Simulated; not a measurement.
**Hf2TiN3: what a guessed cell relaxes into**

The task: take a trial cell of Hf2TiN3 to zero force and stress.

Program: an electronic-structure code. Level of theory: DFT PBE, scalar-relativistic, plane waves, PAW. These are calculated values, not measurements.

## Step 1: The system as given

The structure is trigonal, space group P-3m1 (No. 164). Conventional cell: a = 3.414 Å, b = 3.414 Å, c = 8.362 Å, α = 90.00°, β = 90.00°, γ = 120.00°. Around Hf (site symmetry 3m) lie 6 N at 2.41 Å. Ti (site symmetry -3m) is surrounded by 6 N at 2.41 Å. N (site symmetry -3m) has 6 Hf at 2.41 Å as nearest neighbours. N (site symmetry 3m) is surrounded by 3 Hf at 2.41 Å and 3 Ti at 2.41 Å.

Coordinates:

```cif
data_structure
_symmetry_space_group_name_H-M 'P 1'
_symmetry_Int_Tables_number 1
_cell_length_a 3.4138
_cell_length_b 3.4138
_cell_length_c 8.3621
_cell_angle_alpha 90.000
_cell_angle_beta 90.000
_cell_angle_gamma 120.000
_cell_volume 84.40
loop_
_atom_site_label
_atom_site_type_symbol
_atom_site_fract_x
_atom_site_fract_y
_atom_site_fract_z
_atom_site_occupancy
Hf1 Hf 0.66667 0.33333 0.83333 1
Hf2 Hf 0.33333 0.66667 0.16667 1
Ti1 Ti 0.00000 0.00000 0.50000 1
N1 N 0.00000 0.00000 0.00000 1
N2 N 0.66667 0.33333 0.33333 1
N3 N 0.33333 0.66667 0.66667 1
```

The start is an ordering of an alloy on its end members' structure types: elements ordered on the sites of the TiN type, Ti/Hf on Ti (P-3m1, No. 164).

## Step 2: Probe: one point on a coarse mesh

input.yaml reads:

```yaml
crystal:
  lattice:
    - [3.4138127, 0.0, 0.0]
    - [-1.70690635, 2.95644852, 0.0]
    - [0.0, 0.0, 8.36209919]
  atoms:
    - { symbol: Hf, position: [0.66666667, 0.33333333, 0.83333333] }
    - { symbol: Hf, position: [0.33333333, 0.66666667, 0.16666667] }
    - { symbol: Ti, position: [0.0, 0.0, 0.5], spin: 1.0 }
    - { symbol: "N", position: [0.0, 0.0, 0.0] }
    - { symbol: "N", position: [0.66666667, 0.33333333, 0.33333333] }
    - { symbol: "N", position: [0.33333333, 0.66666667, 0.66666667] }
basis:
  ecutwfc: 420
kpoints:
  mp_grid: { grid: [6, 6, 2] }
hamiltonian:
  xc: pbe
scf:
  occupations: { method: gaussian, width: 0.1 }
  lower_state_search: "off"
output:
  forces: true
  stress: true
  eigenvalues: true
  populations: true
magnetization:
  spin_polarized: true
```

Launch:

```bash
$ dft run input.yaml --threads 1 --pin off --max-ram 2560MiB --backend cpu --events-out ev --progress --plain --runs-dir out
```

Output, shortened:

```text
[...]
SCF converged after 21 iterations
Magnetization: -0.0000 μB (39.5000 up, 39.5000 down)
Absolute magnetization: 0.0000 μB (∫|ρ↑−ρ↓|, with the PAW one-centre terms)
Spin contamination: 0.0000 ħ² per cell (⟨S²⟩ above its minimum at these occupations)
Per-site moments (μB) at R_I (Å): [(2.382039010298063e-6, 0.9957461567282371), (2.382039010279644e-6, 0.9957461567282371), (-1.6575644743733608e-5, 0.9957461766431605), (-1.6587888572037718e-6, 0.9957461766431605), (4.734739872455738e-7, 0.9957461567282371), (4.7347398726559187e-7, [...]
Free energy (F): -35101.793296 eV
[...]
E sigma→0 (E₀):  -35101.785609 eV
Entropy (-TS):   -0.015373 eV (-2.562 meV/atom)
[...]
  atom   4  N     -0.00000000     0.00000000     0.00000000
  atom   5  N      0.00000000     0.00000000    -0.30820120
  atom   6  N     -0.00000000    -0.00000000     0.30820120
[...]
--- Stress (GPa, compression-positive) ---
      -36.501634       0.000000       0.000000
        0.000000     -36.501634       0.000000
        0.000000       0.000000     -37.305929
  P = ⅓ Tr σ = -36.7697 GPa (-367.697 kbar)
--- Band table (eV; the first three rows and the last of 28) ---
[...]
--- Löwdin populations: 6 sites ---
  site symbol       q [e]    m [muB]
     0     Hf     25.1376     0.0000
     1     Hf     25.1376     0.0000
     2     Ti     11.0327    -0.0000
     3      N      5.7779    -0.0000
     4      N      5.8452     0.0000
     5      N      5.8452     0.0000
  spilling = 0.002833 (of n_electrons = 79.000000)
```

It took 12 s on 1 thread of Intel Xeon at 2.70GHz, shared host; peak memory 0.45 GiB.

Per atom:

```
atom  Löwdin electrons
 Hf1             25.14
 Hf2             25.14
 Ti3             11.03
  N4              5.78
  N5              5.85
  N6              5.85
```

The Löwdin counts miss 0.22 of the 79 electrons, which the atomic orbitals do not span, so they are no charges.

The probe gives pressure -36.8 GPa, largest force 0.73 eV/Å, gap on this mesh none (metal). A cheap, loose relaxation comes first.

[end of part 1 of 4]
